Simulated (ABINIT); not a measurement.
Runs of ABINIT 10.8.3 (patched build) on Cu3O2. It takes space group I4/mmm (No. 139, tetragonal). Conventional cell: a = 4.046 Å, b = 4.046 Å, c = 7.347 Å, α = 90.00°, β = 90.00°, γ = 90.00°. Around Cu (site symmetry 4/mmm) lie 4 O at 2.02 Å. Around Cu (site symmetry -4m2) lie 2 O at 1.84 Å. O (site symmetry mmm) has 4 Cu at 1.84 to 2.02 Å as nearest neighbours. The cell comes from a database or a generator and needn't be the stable form of this composition.

```tsv
task	level	potentials or basis	cell	k mesh	cell freedom (optcell)	cutoff smearing ecutsm (Ha)	optimiser (ionmov)	force stop (Ha/bohr)	mesh quality	gap on the mesh (eV)	pressure (GPa)	relaxed volume (Å³/atom)
relaxation of cell and atoms	PBEsol	JTH PAW PBE v2.0	relaxed	5 × 5 × 5	2	0.5	22	0.0001	coarse	none	0.0	11.50
relaxation of cell and atoms	LDA	JTH PAW LDA v2.0	relaxed	6 × 6 × 6	2	0.5	22	0.0001	coarse	none	0.0	11.03
single point	PBE	JTH PAW PBE v2.0	as given	9 × 9 × 9	-	-	-	-	not flagged	none	0.6	-
single point	PBEsol	JTH PAW PBE v2.0	atoms moved at random, drawn with an rms of 0.05 Å	9 × 9 × 9	-	-	-	-	not flagged	none	-5.1	-
band structure	LDA	JTH PAW LDA v2.0	as given	9 × 9 × 9	-	-	-	-	not flagged	none	(b)	-
band structure	PBEsol	JTH PAW PBE v2.0	as given	9 × 9 × 9	-	-	-	-	not flagged	none	(a)	-
```

Alike in all rows: no spin polarisation; cutoff (eV) 707; smearing fermi-dirac 0.05 eV.

Question: Estimate the missing entries.

Answer: (a) -5.9; (b) -11.7.

Caveats: some runs use coarse meshes; an odd number of electrons without spin polarisation forces a metal; a magnetic or distorted state may lie lower; the run has no spin polarisation; semilocal functionals often make such compounds metallic where correlation or magnetic order opens a gap, which also shifts bond lengths; the PAW data sets were made with another functional, which shifts forces and pressure a little (some runs); the atomic spheres overlap (some runs).

A gap of «none» marks a metal or a gap under the smearing width.

Wall time of the runs with 5 atoms in the input: LDA band structure, 5 min on 4 MPI ranks; PBEsol band structure, 5.5 min on 4 MPI ranks; PBEsol cell relaxation, 5.7 min on 4 MPI ranks; LDA cell relaxation, 7.3 min on 4 MPI ranks; PBE single point, 11 min on one thread; PBEsol single point, 18 min on 4 MPI ranks. They ran on various Arm Neoverse and Intel Xeon processors. Launch command of the longest: `mpirun --bind-to none -np 4 abinit run.abi > log 2>&1`. The times give a sense of scale, and aren't a controlled comparison. The hosts were shared with other jobs.
